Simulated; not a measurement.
# CH3BN2: a spread of methods and bases

How do the results and run time of CH3BN2 respond when the settings are drawn wide?

The runs use an electronic-structure code, Gaussian basis; the settings change from run to run.

**1. The relaxed structure**

The geometry comes from an earlier relaxation with PBE0-D4 in a triple-zeta def2 set; it is a stationary point, not always the lowest conformer.

SMILES `BN=C=N`, 7 atoms, charge 0, spin multiplicity 1.

Atoms are counted from 1 here; the program's logs count them from 0.

Bond lengths: B1–N2 1.387 Å, B1–H5 1.196 Å, B1–H6 1.195 Å, N2–C3 1.196 Å, C3–N4 1.220 Å, N4–H7 1.011 Å. Angles: N2–B1–H5 119.1°, N2–B1–H6 119.0°, H5–B1–H6 122.0°, B1–N2–C3 177.0°, N2–C3–N4 172.9°, C3–N4–H7 119.0°.

**2. wB97X-V/6-31++G****

Options: coordinates scaled by 1.12.

in.yaml reads:

```yaml
crystal:
  periodic: [false, false, false]
  atoms:
    - {symbol: B, position_ang: [-0.972733, 1.443255, 0.112182]}
    - {symbol: N, position_ang: [-0.189868, 0.102065, 0.071491]}
    - {symbol: C, position_ang: [0.534637, -1.022626, -0.001555]}
    - {symbol: N, position_ang: [1.149385, -2.243346, 0.014316]}
    - {symbol: H, position_ang: [-0.449284, 2.520372, -0.487797]}
    - {symbol: H, position_ang: [-2.150894, 1.487112, 0.746427]}
    - {symbol: H, position_ang: [2.147638, -2.362880, -0.506137]}
basis:
  gaussian: {orbitals: "6-31++G**"}
hamiltonian: {xc: {name: wB97X-V}}
```

Started as:

```sh
$ dft run in.yaml --threads 2 --pin off --events-out ev --progress --plain --max-ram 4352MiB
```

The log of the run:

```text
Functional definition: wB97X-V
  name "wB97X-V"
  cite "Mardirossian & Head-Gordon, Phys. Chem. Chem. Phys. 16, 9904 (2014) doi:10.1039/C3CP54374A"
  cite "Becke, J. Chem. Phys. 107, 8554 (1997) doi:10.1063/1.475007"
  cite "Vydrov & Van Voorhis, J. Chem. Phys. 133, 244103 (2010) doi:10.1063/1.3521275"
  parameter omega = 0.3/bohr
  parameter cx = 0.167
  parameter cx1 = 0.603
  parameter cx2 = 1.194
  parameter css0 = 0.556
  parameter css1 = -0.257
  parameter cos0 = 1.219
  parameter cos1 = -1.850
  parameter b = 6.0
  parameter c = 0.01
  exchange = spin_sum(e_x_unif_sr(omega)*poly(b97_u_x, 1 - cx, cx1, cx2)) + cx*exact_x_sr(omega) + exact_x_lr(omega)
  correlation = spin_sum(e_c_pw_same_spin*poly(b97_u_same, css0, css1))
      + integral(e_c_pw_opposite_spin*poly(b97_u_opposite, cos0, cos1)) + vv10(b, c)
945 factors; their error is unknown
232 factors; integrals over basis functions are off by at most 2.7e-5 eV
mean field evaluation 1: about -4733.3628 eV, gradient 4.7e1 eV
mean field evaluation 2: about -4732.1475 eV, gradient 5.5e1 eV
mean field evaluation 4: about -4737.9754 eV, gradient 2.3e0 eV
mean field evaluation 8: about -4737.9955 eV, gradient 1.3e-1 eV
mean field evaluation 16: about -4737.9658 eV, gradient 8.7e-5 eV
mean field -4737.96580107 eV, -174.1170316809 hartree, gradient 8.7e-5 eV, S^2 0.000000; 0 other end points of the search recorded, 0 dependent functions left out
reference -4737.96579691 eV, -174.1170315279 hartree; 14, 14 occupied and 80, 80 virtual orbitals, 945 factors
Total energy: -4737.96579691 eV, -174.1170315279 hartree
```

Wall time 3.5 s (2 threads of Arm Neoverse V2, shared host).

**3. wB97/def2-mTZVP**

Options: high accuracy, the search for lower states set to light.

in.yaml reads:

```yaml
crystal:
  periodic: [false, false, false]
  atoms:
    - {symbol: B, position_ang: [-0.868512, 1.288620, 0.100163]}
    - {symbol: N, position_ang: [-0.169525, 0.091130, 0.063831]}
    - {symbol: C, position_ang: [0.477354, -0.913059, -0.001388]}
    - {symbol: N, position_ang: [1.026236, -2.002988, 0.012782]}
    - {symbol: H, position_ang: [-0.401147, 2.250332, -0.435533]}
    - {symbol: H, position_ang: [-1.920441, 1.327778, 0.666453]}
    - {symbol: H, position_ang: [1.917534, -2.109714, -0.451908]}
basis:
  gaussian: {orbitals: def2-mTZVP}
hamiltonian: {xc: {name: wB97}}
accuracy: high
scf: {lower_state_search: light}
output: {forces: true}
```

Launched as before.

The log of the run:

```text
Functional definition: wB97
  name "wB97"
  cite "Chai & Head-Gordon, J. Chem. Phys. 128, 084106 (2008) doi:10.1063/1.2834918"
  cite "Becke, J. Chem. Phys. 107, 8554 (1997) doi:10.1063/1.475007"
  parameter omega = 0.4/bohr
  parameter cx1 = 1.13116
  parameter cx2 = -2.74915
  parameter cx3 = 12.0900
  parameter cx4 = -5.71642
  parameter css1 = -2.55352
  parameter css2 = 11.8926
  parameter css3 = -26.9452
  parameter css4 = 17.0927
  parameter cos1 = 3.99051
  parameter cos2 = -17.0066
  parameter cos3 = 1.07292
  parameter cos4 = 8.88211
  # The coefficients of nought are those of the uniform gas.
  exchange = spin_sum(e_x_unif_sr(omega)*poly(b97_u_x, 1, cx1, cx2, cx3, cx4)) + exact_x_lr(omega)
  correlation = spin_sum(e_c_pw_same_spin*poly(b97_u_same, 1, css1, css2, css3, css4))
      + integral(e_c_pw_opposite_spin*poly(b97_u_opposite, 1, cos1, cos2, cos3, cos4))
1626 factors; integrals over basis functions are off by at most 4.2e-9 eV
465 factors; integrals over basis functions are off by at most 2.2e-9 eV
mean field evaluation 1: about -4738.2314 eV, gradient 4.6e1 eV
mean field evaluation 2: about -4739.3623 eV, gradient 4.0e1 eV
mean field evaluation 4: about -4742.0459 eV, gradient 1.5e0 eV
mean field evaluation 8: about -4742.0506 eV, gradient 8.9e-2 eV
mean field evaluation 16: about -4742.0507 eV, gradient 9.2e-6 eV
mean field -4742.05068504 eV, -174.2671483977 hartree, gradient 4.1e-8 eV, S^2 0.000000; 0 other end points of the search recorded, 0 dependent functions left out
the calculation of the forces begins
reference -4742.05068402 eV, -174.2671483602 hartree; 14, 14 occupied and 71, 71 virtual orbitals, 1626 factors
Total energy: -4742.05068402 eV, -174.2671483602 hartree
Atom 0 at    -0.868512     1.288620     0.100163 Å, force    -0.265930     0.442873     0.017817 eV/Å
Atom 1 at    -0.169525     0.091130     0.063831 Å, force     0.118027    -0.109934    -0.032631 eV/Å
Atom 2 at     0.477354    -0.913059    -0.001388 Å, force    -0.060050    -0.094504     0.061449 eV/Å
Atom 3 at     1.026236    -2.002988     0.012782 Å, force     0.143553    -0.193287    -0.028791 eV/Å
Atom 4 at    -0.401147     2.250332    -0.435533 Å, force    -0.010110    -0.011662     0.007086 eV/Å
Atom 5 at    -1.920441     1.327778     0.666453 Å, force     0.018821     0.002833    -0.009223 eV/Å
Atom 6 at     1.917534    -2.109714    -0.451908 Å, force     0.055688    -0.036318    -0.015707 eV/Å
Dipole moment:     0.293768     0.095067    -0.191273 e Å
```

Run time: 9.5 s. Hardware: 2 threads of Arm Neoverse V2, shared host; peak memory 0.35 GiB.

Largest force 0.517 eV/Å, dipole 1.74 D.

**4. PBEsol/cc-pVDZ**

This run has unrestricted orbitals, atoms shaken by 0.08 Å, a grid of angular degree 47, D4 dispersion.

in.yaml reads:

```yaml
crystal:
  periodic: [false, false, false]
  atoms:
    - {symbol: B, position_ang: [-1.000182, 1.272927, 0.222093]}
    - {symbol: N, position_ang: [-0.137058, 0.059256, 0.100467]}
    - {symbol: C, position_ang: [0.411711, -0.934360, -0.090012]}
    - {symbol: N, position_ang: [0.886089, -2.032887, 0.039973]}
    - {symbol: H, position_ang: [-0.414179, 2.234376, -0.473503]}
    - {symbol: H, position_ang: [-2.082247, 1.475247, 0.671874]}
    - {symbol: H, position_ang: [1.831461, -2.093957, -0.486973]}
basis:
  gaussian: {orbitals: cc-pVDZ, final_grid: {core_spheres: 20, valence_spheres: 16, degree: 47}}
magnetization: {spin_polarized: true, initial_magnetization: 0}
hamiltonian: {xc: {name: PBEsol}, dispersion: d4}
output: {forces: true}
```

Same command.

The log of the run:

```text
Functional definition: PBEsol
  name "PBEsol"
  cite "Perdew et al., Phys. Rev. Lett. 100, 136406 (2008) doi:10.1103/PhysRevLett.100.136406"
  cite "Perdew, Burke & Ernzerhof, Phys. Rev. Lett. 77, 3865 (1996) doi:10.1103/PhysRevLett.77.3865"
  parent pbesol
  exchange = pbesol_x
  correlation = pbesol_c
904 factors; their error is unknown
mean field evaluation 1: about -4708.7875 eV, gradient 4.0e1 eV
mean field evaluation 2: about -4683.7634 eV, gradient 7.6e1 eV
mean field evaluation 4: about -4715.0475 eV, gradient 1.4e1 eV
mean field evaluation 8: about -4715.8555 eV, gradient 5.7e-2 eV
mean field evaluation 16: about -4715.8196 eV, gradient 5.5e-5 eV
mean field -4715.81963856 eV, -173.3031752198 hartree, gradient 5.5e-5 eV, S^2 0.000000; 0 other end points of the search recorded, 0 dependent functions left out
the calculation of the forces begins
reference -4715.81966953 eV, -173.3031763577 hartree; 14, 14 occupied and 57, 57 virtual orbitals, 904 factors
Total energy: -4715.85060157 eV, -173.3043130894 hartree
Atom 0 at    -1.000182     1.272927     0.222093 Å, force     3.702579    -0.549652    -2.584510 eV/Å
Atom 1 at    -0.137058     0.059256     0.100467 Å, force    -6.200668     8.791672     1.315354 eV/Å
Atom 2 at     0.411711    -0.934360    -0.090012 Å, force     1.505577    -2.562215     0.097512 eV/Å
Atom 3 at     0.886089    -2.032887     0.039973 Å, force     3.689969    -3.808391    -1.381695 eV/Å
Atom 4 at    -0.414179     2.234376    -0.473503 Å, force    -0.878260    -0.977422     1.102535 eV/Å
Atom 5 at    -2.082247     1.475247     0.671874 Å, force    -0.407230    -0.548912     0.608071 eV/Å
Atom 6 at     1.831461    -2.093957    -0.486973 Å, force    -1.411967    -0.345080     0.842733 eV/Å
Dipole moment:     0.210336     0.005424    -0.135861 e Å
```

It took 1.7 s on 2 threads of Arm Neoverse V2, shared host.

Largest force 10.838 eV/Å, dipole 1.20 D, ⟨S²⟩ 0.000.

**5. r2SCAN50/6-31++G****

This run has coordinates scaled by 1.12, density fitting with def2-universal-jkfit, D3(BJ) with three-body dispersion, high accuracy.

in.yaml reads:

```yaml
crystal:
  periodic: [false, false, false]
  atoms:
    - {symbol: B, position_ang: [-0.972733, 1.443255, 0.112182]}
    - {symbol: N, position_ang: [-0.189868, 0.102065, 0.071491]}
    - {symbol: C, position_ang: [0.534637, -1.022626, -0.001555]}
    - {symbol: N, position_ang: [1.149385, -2.243346, 0.014316]}
    - {symbol: H, position_ang: [-0.449284, 2.520372, -0.487797]}
    - {symbol: H, position_ang: [-2.150894, 1.487112, 0.746427]}
    - {symbol: H, position_ang: [2.147638, -2.362880, -0.506137]}
basis:
  gaussian: {orbitals: "6-31++G**", fitting: {mean_field: def2-universal-jkfit}}
hamiltonian: {xc: {name: r2SCAN50}, dispersion: d3bjatm}
accuracy: high
output: {forces: true}
```

Launched as before.

The log of the run:

```text
Functional definition: r2SCAN50
  name "r2SCAN50"
  cite "Bursch, Neugebauer, Ehlert & Grimme, J. Chem. Phys. 156, 134105 (2022) doi:10.1063/5.0086040"
  cite "Furness, Kaplan, Ning, Perdew & Sun, J. Phys. Chem. Lett. 11, 8208 (2020) doi:10.1021/acs.jpclett.0c02405"
  cite "Furness, Kaplan, Ning, Perdew & Sun, J. Phys. Chem. Lett. 11, 9248 (2020) doi:10.1021/acs.jpclett.0c03077"
  parent r2scan
  parameter a = 0.5
  parameter k0 = 0.174
  parameter k1 = 0.065
  parameter a1 = 4.9479
  exchange = (1 - a)*r2scan_x(k0 = k0, k1 = k1, a1 = a1) + a*exact_x
  correlation = r2scan_c
358 factors; integrals over basis functions are off by at most 3.4e-1 eV
mean field evaluation 1: about -4730.6916 eV, gradient 4.5e1 eV
mean field evaluation 2: about -4728.6209 eV, gradient 5.5e1 eV
mean field evaluation 4: about -4734.8250 eV, gradient 2.7e0 eV
mean field evaluation 8: about -4734.8465 eV, gradient 8.5e-2 eV
mean field evaluation 16: about -4734.8466 eV, gradient 1.0e-5 eV
mean field -4734.84659470 eV, -174.0024029609 hartree, gradient 5.6e-8 eV, S^2 0.000000; 0 other end points of the search recorded, 0 dependent functions left out
the calculation of the forces begins
reference -4734.84659604 eV, -174.0024030101 hartree; 14, 14 occupied and 80, 80 virtual orbitals, 358 factors
Total energy: -4734.88015298 eV, -174.0036362051 hartree
Atom 0 at    -0.972733     1.443255     0.112182 Å, force     0.801430    -1.402780    -0.033569 eV/Å
Atom 1 at    -0.189868     0.102065     0.071491 Å, force     3.561988    -5.419925    -0.393575 eV/Å
Atom 2 at     0.534637    -1.022626    -0.001555 Å, force    -1.288532     1.770276     0.194598 eV/Å
Atom 3 at     1.149385    -2.243346     0.014316 Å, force    -1.059272     6.599321    -1.349629 eV/Å
Atom 4 at    -0.449284     2.520372    -0.487797 Å, force    -0.970093    -2.416070     1.232607 eV/Å
Atom 5 at    -2.150894     1.487112     0.746427 Å, force     2.553334    -0.277439    -1.320186 eV/Å
Atom 6 at     2.147638    -2.362880    -0.506137 Å, force    -3.598853     1.146617     1.669754 eV/Å
Dipole moment:     0.219209     0.238961    -0.192216 e Å
```

Wall time 4.4 s (2 threads of Arm Neoverse V2, shared host).

Largest force 6.819 eV/Å, dipole 1.81 D.

**6. RPBE/def2-TZVPD**

Set apart from the defaults: D3(BJ) with three-body dispersion.

in.yaml reads:

```yaml
crystal:
  periodic: [false, false, false]
  atoms:
    - {symbol: B, position_ang: [-0.868512, 1.288620, 0.100163]}
    - {symbol: N, position_ang: [-0.169525, 0.091130, 0.063831]}
    - {symbol: C, position_ang: [0.477354, -0.913059, -0.001388]}
    - {symbol: N, position_ang: [1.026236, -2.002988, 0.012782]}
    - {symbol: H, position_ang: [-0.401147, 2.250332, -0.435533]}
    - {symbol: H, position_ang: [-1.920441, 1.327778, 0.666453]}
    - {symbol: H, position_ang: [1.917534, -2.109714, -0.451908]}
basis:
  gaussian: {orbitals: def2-TZVPD}
hamiltonian: {xc: {name: RPBE}, dispersion: d3bjatm}
output: {forces: true}
```

The command is unchanged.

The log of the run:

```text
Functional definition: RPBE
  name "RPBE"
  cite "Hammer, Hansen & Nørskov, Phys. Rev. B 59, 7413 (1999) doi:10.1103/PhysRevB.59.7413"
  cite "Perdew, Burke & Ernzerhof, Phys. Rev. Lett. 77, 3865 (1996) doi:10.1103/PhysRevLett.77.3865"
  parameter kappa = 0.804
  parameter beta = 0.06672455060314922
  exchange = rpbe_x(kappa = kappa, mu = beta*pi^2/3)
  correlation = pbe_c(beta = beta)
850 factors; their error is unknown
mean field evaluation 1: about -4734.6928 eV, gradient 6.9e1 eV
mean field evaluation 2: about -4713.4642 eV, gradient 1.1e2 eV
mean field evaluation 4: about -4743.7369 eV, gradient 1.1e1 eV
mean field evaluation 8: about -4744.0755 eV, gradient 1.1e-1 eV
mean field evaluation 16: about -4744.0616 eV, gradient 2.3e-4 eV
mean field -4744.06163429 eV, -174.3410494195 hartree, gradient 6.7e-5 eV, S^2 0.000000; 0 other end points of the search recorded, 0 dependent functions left out
the calculation of the forces begins
reference -4744.06167822 eV, -174.3410510340 hartree; 14, 14 occupied and 161, 161 virtual orbitals, 850 factors
Total energy: -4744.62387245 eV, -174.3617112909 hartree
Atom 0 at    -0.868512     1.288620     0.100163 Å, force    -0.121587     0.203438     0.008032 eV/Å
Atom 1 at    -0.169525     0.091130     0.063831 Å, force    -0.574394     0.787764     0.088746 eV/Å
Atom 2 at     0.477354    -0.913059    -0.001388 Å, force     0.195363     0.093660    -0.134978 eV/Å
Atom 3 at     1.026236    -2.002988     0.012782 Å, force     0.233792    -1.167026     0.206096 eV/Å
Atom 4 at    -0.401147     2.250332    -0.435533 Å, force     0.070962     0.143865    -0.082598 eV/Å
Atom 5 at    -1.920441     1.327778     0.666453 Å, force    -0.161356     0.006431     0.088751 eV/Å
Atom 6 at     1.917534    -2.109714    -0.451908 Å, force     0.357220    -0.068131    -0.174048 eV/Å
Dipole moment:     0.273732     0.001221    -0.152543 e Å
```

Wall time 1.9 s (2 threads of Arm Neoverse V2, shared host).

Largest force 1.208 eV/Å, dipole 1.51 D.

(Continued in part 2 of 2.)
